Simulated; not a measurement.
# SiH3Br (singlet): correlated methods under varied settings at distance Br1–H2 along a hydrogen transfer = 1.964 Å

What do other methods and options give for SiH3Br (singlet) at this geometry, and how long do they take?

The runs use an electronic-structure code, Gaussian basis; the settings change from run to run.

6 further runs of the same task are left out: 6 that didn't finish.

**1. What is computed**

The geometry derives from fragments relaxed apart (PBE0/def2-TZVP) and kept rigid, so it is no stationary point. A hydrogen atom is moved between rigid fragments. No spin-orbit coupling is included. The filled d shell of Br may be among the frozen orbitals whatever the setting's name suggests; the logs give the count.

5 atoms, charge 0, spin multiplicity 1.

Atoms are counted from 1 here; the program's logs count them from 0.

Bond lengths: H2–Si3 1.658 Å, Si3–H4 1.526 Å, Si3–H5 1.526 Å. Angles: H2–Si3–H4 113.7°, H2–Si3–H5 113.7°, H4–Si3–H5 91.2°.

**2. CISD/cc-pVDZ**

File in.yaml:

```yaml
crystal:
  periodic: [false, false, false]
  atoms:
    - {symbol: Br, position_ang: [-1.011058, 0.015876, 0.000000]}
    - {symbol: H, position_ang: [0.952942, 0.015876, 0.000000]}
    - {symbol: Si, position_ang: [2.610942, 0.015876, 0.000000]}
    - {symbol: H, position_ang: [3.223123, -0.858408, 1.090012]}
    - {symbol: H, position_ang: [3.223123, -0.858408, -1.090012]}
basis:
  gaussian: {orbitals: cc-pVDZ}
correlation: {active_space: {ras: {orbitals: [7, 0, 34], electrons: 14, max_holes: 2, max_particles: 2}, fixed_orbitals: true}}
accuracy: high
scf: {lower_state_search: full}
```

The run is started by

```console
> dft run in.yaml --threads 1 --pin off --events-out ev --progress --plain --max-ram 2393MiB
```

The program printed:

```text
Functional definition: HF
  name "HF"
  cite "Fock, Z. Phys. 61, 126 (1930) doi:10.1007/BF01340294"
  parent pbe
  exchange = exact_x
  correlation = 0
1210 factors; integrals over basis functions are off by at most 4.8e-9 eV
mean field evaluation 1: about -77902.4739 eV, gradient 1.8e1 eV
mean field evaluation 2: about -77902.4797 eV, gradient 1.8e1 eV
mean field evaluation 4: about -77904.2925 eV, gradient 1.7e0 eV
mean field evaluation 8: about -77904.3383 eV, gradient 1.3e-1 eV
mean field evaluation 16: about -77904.3386 eV, gradient 1.7e-8 eV
mean field -77904.33860574 eV, -2862.9316383036 hartree, gradient 1.7e-8 eV, S^2 0.000000; 1 other end points of the search recorded, 0 dependent functions left out
reference -77904.33860574 eV, -2862.9316383036 hartree; 26, 26 occupied and 34, 34 virtual orbitals, 1210 factors
state -77911.04662013 eV, -2863.1781532856 hartree
Total energy: -77911.04662013 eV, -2863.1781532856 hartree
```

Wall time 2.8 s (1 thread of AMD EPYC 7R43, shared host).

From the report: 40,855 determinants.

**3. BCCD on RHF/6-31G***

in.yaml, as its differences from that of step 2:

```diff
@@ -9,5 +9,5 @@
 basis:
-  gaussian: {orbitals: cc-pVDZ}
-correlation: {active_space: {ras: {orbitals: [7, 0, 34], electrons: 14, max_holes: 2, max_particles: 2}, fixed_orbitals: true}}
+  gaussian: {orbitals: "6-31G*"}
+magnetization: {spin_polarized: false}
+correlation: {method: bccd, electrons: valence}
 accuracy: high
-scf: {lower_state_search: full}
```

Same command.

The program printed:

```text
Functional definition: HF
  name "HF"
  cite "Fock, Z. Phys. 61, 126 (1930) doi:10.1007/BF01340294"
  parent pbe
  exchange = exact_x
  correlation = 0
1017 factors; integrals over basis functions are off by at most 4.9e-9 eV
mean field evaluation 1: about -77894.2764 eV, gradient 1.9e1 eV
mean field evaluation 2: about -77894.3024 eV, gradient 1.9e1 eV
mean field evaluation 4: about -77896.1004 eV, gradient 2.2e0 eV
mean field evaluation 8: about -77896.1464 eV, gradient 1.7e-1 eV
mean field evaluation 16: about -77896.1470 eV, gradient 5.2e-8 eV
mean field evaluation 32: about -77896.1470 eV, gradient 1.4e-2 eV
mean field -77896.14698149 eV, -2862.6306016650 hartree, gradient 5.2e-8 eV, S^2 0.000000; 1 other end points of the search recorded, 0 dependent functions left out; unrestricted orbitals would lower it
unrestricted determinant -77897.19967329 eV, -2862.6692873750 hartree, S^2 0.9131
14 core orbitals not correlated: weight in the atoms' cores, before any rotation towards them, 1.000 or more for the frozen orbitals, at most 0.000 for the correlated occupied ones
reference -77896.14698149 eV, -2862.6306016650 hartree; 12, 12 occupied and 34, 34 virtual orbitals, 1017 factors
second order -9.72452298 eV of doubles, -0.00000000 eV of singles
cycle   1  -9.95968963 eV  change   -2.4e-1 eV  update   1.1e-1
cycle   2  -10.25448505 eV  change   -2.9e-1 eV  update   5.6e-2
cycle   3  -10.45426598 eV  change   -2.0e-1 eV  update   4.5e-2
cycle   4  -10.42119824 eV  change    3.3e-2 eV  update   1.7e-2
cycle   5  -10.43178693 eV  change   -1.1e-2 eV  update   8.9e-3
cycle   6  -10.43402594 eV  change   -2.2e-3 eV  update   2.9e-3
cycle   7  -10.43157865 eV  change    2.4e-3 eV  update   1.1e-3
cycle   8  -10.43133430 eV  change    2.4e-4 eV  update   4.8e-4
cycle   9  -10.43161898 eV  change   -2.8e-4 eV  update   2.4e-4
cycle  10  -10.43150902 eV  change    1.1e-4 eV  update   1.2e-4
cycle  11  -10.43151069 eV  change   -1.7e-6 eV  update   7.2e-5
cycle  12  -10.43158143 eV  change   -7.1e-5 eV  update   4.3e-5
cycle  13  -10.43158944 eV  change   -8.0e-6 eV  update   2.8e-5
cycle  14  -10.43161002 eV  change   -2.1e-5 eV  update   1.8e-5
cycle  15  -10.43161384 eV  change   -3.8e-6 eV  update   8.9e-6
cycle  16  -10.43160620 eV  change    7.6e-6 eV  update   3.5e-6
cycle  17  -10.43160530 eV  change    8.9e-7 eV  update   1.1e-6
cycle  18  -10.43160444 eV  change    8.6e-7 eV  update   5.3e-7
cycle  19  -10.43160399 eV  change    4.5e-7 eV  update   2.2e-7
cycle  20  -10.43160414 eV  change   -1.5e-7 eV  update   8.2e-8
cycle  21  -10.43160418 eV  change   -3.4e-8 eV  update   5.8e-8
cycle  22  -10.43160421 eV  change   -3.4e-8 eV  update   3.2e-8
cycle  23  -10.43160354 eV  change    6.8e-7 eV  update   3.0e-7
cycle  24  -10.43160342 eV  change    1.2e-7 eV  update   1.5e-7
cycle  25  -10.43160320 eV  change    2.2e-7 eV  update   1.0e-7
cycle  26  -10.43160320 eV  change    3.6e-9 eV  update   4.8e-8
cycle  27  -10.43160319 eV  change    3.8e-9 eV  update   3.0e-8
cycle  28  -10.43160319 eV  change   2.1e-10 eV  update   1.4e-8
cycle  29  -10.43160319 eV  change    1.3e-9 eV  update   6.4e-9
cycle  30  -10.43160319 eV  change   8.9e-10 eV  update   3.2e-9
cycle  31  -10.43160319 eV  change   -1.1e-9 eV  update   1.3e-9
Total energy: -77906.57858468 eV, -2863.0139560115 hartree
```

Run time: 4.4 s. Hardware: 1 thread of AMD EPYC 7R43, shared host.

From the report: correlation -10.4316 eV; largest double amplitude 0.27.

**4. CCSD(T) on RHF/cc-pVDZ**

in.yaml, as its differences from that of step 3:

```diff
@@ -9,5 +9,5 @@
 basis:
-  gaussian: {orbitals: "6-31G*"}
+  gaussian: {orbitals: cc-pVDZ}
 magnetization: {spin_polarized: false}
-correlation: {method: bccd, electrons: valence}
+correlation: {method: ccsd_t, electrons: valence}
 accuracy: high
```

The command is unchanged.

The program printed:

```text
Functional definition: HF
  name "HF"
  cite "Fock, Z. Phys. 61, 126 (1930) doi:10.1007/BF01340294"
  parent pbe
  exchange = exact_x
  correlation = 0
1210 factors; integrals over basis functions are off by at most 4.8e-9 eV
mean field evaluation 1: about -77902.4739 eV, gradient 1.8e1 eV
mean field evaluation 2: about -77902.4797 eV, gradient 1.8e1 eV
mean field evaluation 4: about -77904.2925 eV, gradient 1.7e0 eV
mean field evaluation 8: about -77904.3383 eV, gradient 1.3e-1 eV
mean field evaluation 16: about -77904.3386 eV, gradient 1.7e-8 eV
mean field evaluation 32: about -77904.3386 eV, gradient 2.6e-8 eV
mean field -77904.33860574 eV, -2862.9316383036 hartree, gradient 1.7e-8 eV, S^2 0.000000; 1 other end points of the search recorded, 0 dependent functions left out; unrestricted orbitals would lower it
unrestricted determinant -77905.39543215 eV, -2862.9704759577 hartree, S^2 0.9138
14 core orbitals not correlated: weight in the atoms' cores, before any rotation towards them, 1.000 or more for the frozen orbitals, at most 0.000 for the correlated occupied ones
reference -77904.33860574 eV, -2862.9316383036 hartree; 12, 12 occupied and 34, 34 virtual orbitals, 1210 factors
second order -6.78760285 eV of doubles, -0.00000000 eV of singles
cycle   1  -7.42240830 eV  change   -6.3e-1 eV  update   1.1e-1
cycle   2  -7.70044052 eV  change   -2.8e-1 eV  update   5.4e-2
cycle   3  -7.88281156 eV  change   -1.8e-1 eV  update   4.5e-2
cycle   4  -7.87868241 eV  change    4.1e-3 eV  update   1.8e-2
cycle   5  -7.88200726 eV  change   -3.3e-3 eV  update   8.0e-3
cycle   6  -7.88612428 eV  change   -4.1e-3 eV  update   3.5e-3
cycle   7  -7.88518848 eV  change    9.4e-4 eV  update   1.5e-3
cycle   8  -7.88525307 eV  change   -6.5e-5 eV  update   7.9e-4
cycle   9  -7.88568389 eV  change   -4.3e-4 eV  update   3.7e-4
cycle  10  -7.88545248 eV  change    2.3e-4 eV  update   1.8e-4
cycle  11  -7.88548461 eV  change   -3.2e-5 eV  update   1.1e-4
cycle  12  -7.88553112 eV  change   -4.7e-5 eV  update   6.9e-5
cycle  13  -7.88555061 eV  change   -1.9e-5 eV  update   5.2e-5
cycle  14  -7.88557491 eV  change   -2.4e-5 eV  update   2.6e-5
cycle  15  -7.88556825 eV  change    6.7e-6 eV  update   1.0e-5
cycle  16  -7.88556336 eV  change    4.9e-6 eV  update   3.7e-6
cycle  17  -7.88556322 eV  change    1.4e-7 eV  update   1.5e-6
cycle  18  -7.88556345 eV  change   -2.3e-7 eV  update   5.8e-7
cycle  19  -7.88556376 eV  change   -3.1e-7 eV  update   2.0e-7
cycle  20  -7.88556375 eV  change    1.3e-8 eV  update   8.9e-8
cycle  21  -7.88556368 eV  change    6.9e-8 eV  update   5.7e-8
cycle  22  -7.88556261 eV  change    1.1e-6 eV  update   3.9e-7
cycle  23  -7.88556222 eV  change    3.9e-7 eV  update   2.0e-7
cycle  24  -7.88556199 eV  change    2.4e-7 eV  update   9.6e-8
cycle  25  -7.88556194 eV  change    4.5e-8 eV  update   3.7e-8
cycle  26  -7.88556194 eV  change    1.2e-9 eV  update   2.1e-8
cycle  27  -7.88556195 eV  change   -1.1e-8 eV  update   8.3e-9
cycle  28  -7.88556195 eV  change    2.1e-9 eV  update   3.1e-9
cycle  29  -7.88556195 eV  change    1.2e-9 eV  update   1.4e-9
perturbative correction -0.34445237 eV, -0.0126583911 hartree
Total energy: -77912.56862006 eV, -2863.2340857513 hartree
```

It took 4.5 s on 1 thread of AMD EPYC 7R43, shared host.

From the report: correlation -8.2300 eV; T1 0.029; largest double amplitude 0.26.

**5. HF/cc-pVDZ**

in.yaml, as its differences from that of step 4:

```diff
@@ -11,3 +11,4 @@
 magnetization: {spin_polarized: false}
-correlation: {method: ccsd_t, electrons: valence}
-accuracy: high
+hamiltonian: {xc: hf}
+scf: {lower_state_search: off}
+output: {orbitals: {seedname: orbitals}}
```

Launched as before.

The program printed:

```text
Functional definition: HF
  name "HF"
  cite "Fock, Z. Phys. 61, 126 (1930) doi:10.1007/BF01340294"
  parent pbe
  exchange = exact_x
  correlation = 0
these checks for a lower state are left out or cut short: stability, starts, cluster_reference, orbital_swaps, neighbouring_geometries, increment
629 factors; integrals over basis functions are off by at most 1.2e-3 eV
mean field evaluation 1: about -77902.4809 eV, gradient 1.8e1 eV
mean field evaluation 2: about -77902.4820 eV, gradient 1.8e1 eV
mean field evaluation 4: about -77904.2928 eV, gradient 1.7e0 eV
mean field evaluation 8: about -77904.3382 eV, gradient 1.3e-1 eV
mean field -77904.33856349 eV, -2862.9316367511 hartree, gradient 1.9e-6 eV, S^2 0.000000; 0 other end points of the search recorded, 0 dependent functions left out
reference -77904.33856349 eV, -2862.9316367511 hartree; 26, 26 occupied and 34, 34 virtual orbitals, 629 factors
Total energy: -77904.33856349 eV, -2862.9316367511 hartree
Checks for a lower state left out: stability, starts, cluster_reference, orbital_swaps, neighbouring_geometries, increment
```

Run time: 0.57 s. Hardware: 1 thread of AMD EPYC 7R43, shared host.

**6. BCCD(T) on RHF/6-31G***

in.yaml, as its differences from that of step 5:

```diff
@@ -9,6 +9,5 @@
 basis:
-  gaussian: {orbitals: cc-pVDZ}
+  gaussian: {orbitals: "6-31G*"}
 magnetization: {spin_polarized: false}
-hamiltonian: {xc: hf}
-scf: {lower_state_search: off}
-output: {orbitals: {seedname: orbitals}}
+correlation: {method: bccd_t, electrons: outside_noble_gas}
+output: {forces: true}
```

The command is unchanged.

The program printed:

```text
Functional definition: HF
  name "HF"
  cite "Fock, Z. Phys. 61, 126 (1930) doi:10.1007/BF01340294"
  parent pbe
  exchange = exact_x
  correlation = 0
592 factors; integrals over basis functions are off by at most 9.1e-4 eV
mean field evaluation 1: about -77894.2872 eV, gradient 1.9e1 eV
mean field evaluation 2: about -77894.3039 eV, gradient 1.9e1 eV
mean field evaluation 4: about -77896.1007 eV, gradient 2.2e0 eV
mean field evaluation 8: about -77896.1463 eV, gradient 1.7e-1 eV
mean field evaluation 16: about -77895.5275 eV, gradient 1.5e1 eV
mean field evaluation 32: about -77890.1062 eV, gradient 1.8e1 eV
mean field -77896.14693784 eV, -2862.6306000610 hartree, gradient 2.5e-6 eV, S^2 0.000000; 1 other end points of the search recorded, 0 dependent functions left out; unrestricted orbitals would lower it
unrestricted determinant -77897.19962838 eV, -2862.6692857247 hartree, S^2 0.9131
19 core orbitals not correlated: weight in the atoms' cores, before any rotation towards them, 1.000 or more for the frozen orbitals, at most 0.000 for the correlated occupied ones
reference -77896.14693784 eV, -2862.6306000610 hartree; 7, 7 occupied and 34, 34 virtual orbitals, 592 factors
second order -5.74233184 eV of doubles, -0.00000000 eV of singles
cycle   1  -6.36511033 eV  change   -6.2e-1 eV  update   1.1e-1
cycle   2  -6.60013272 eV  change   -2.4e-1 eV  update   5.5e-2
cycle   3  -6.78013417 eV  change   -1.8e-1 eV  update   4.5e-2
cycle   4  -6.77152030 eV  change    8.6e-3 eV  update   1.7e-2
cycle   5  -6.77533785 eV  change   -3.8e-3 eV  update   8.6e-3
cycle   6  -6.77510725 eV  change    2.3e-4 eV  update   2.8e-3
cycle   7  -6.77373079 eV  change    1.4e-3 eV  update   1.0e-3
cycle   8  -6.77377467 eV  change   -4.4e-5 eV  update   4.7e-4
cycle   9  -6.77388703 eV  change   -1.1e-4 eV  update   2.3e-4
cycle  10  -6.77379802 eV  change    8.9e-5 eV  update   1.2e-4
cycle  11  -6.77381362 eV  change   -1.6e-5 eV  update   7.3e-5
cycle  12  -6.77384745 eV  change   -3.4e-5 eV  update   4.4e-5
cycle  13  -6.77387377 eV  change   -2.6e-5 eV  update   2.9e-5
cycle  14  -6.77390165 eV  change   -2.8e-5 eV  update   1.9e-5
cycle  15  -6.77389610 eV  change    5.6e-6 eV  update   8.8e-6
cycle  16  -6.77389499 eV  change    1.1e-6 eV  update   3.6e-6
cycle  17  -6.77389203 eV  change    3.0e-6 eV  update   1.4e-6
perturbative correction -0.31169006 eV, -0.0114543984 hartree
the calculation of the forces begins
Total energy: -77903.23251993 eV, -2862.8909903999 hartree
Atom 0 at    -1.011058     0.015876     0.000000 Å, force     0.750172    -0.194336    -0.000000 eV/Å
Atom 1 at     0.952942     0.015876     0.000000 Å, force    -0.147476     0.526989     0.000000 eV/Å
Atom 2 at     2.610942     0.015876     0.000000 Å, force    -0.067827    -1.373996    -0.000000 eV/Å
Atom 3 at     3.223123    -0.858408     1.090012 Å, force    -0.267434     0.520671     0.174718 eV/Å
Atom 4 at     3.223123    -0.858408    -1.090012 Å, force    -0.267434     0.520671    -0.174718 eV/Å
Dipole moment:     0.695994     0.074806    -0.000000 e Å
```

It took 3.9 s on 1 thread of AMD EPYC 7R43, shared host.

From the report: correlation -7.0856 eV; largest double amplitude 0.27.

(Part 1 of 2 ends here.)
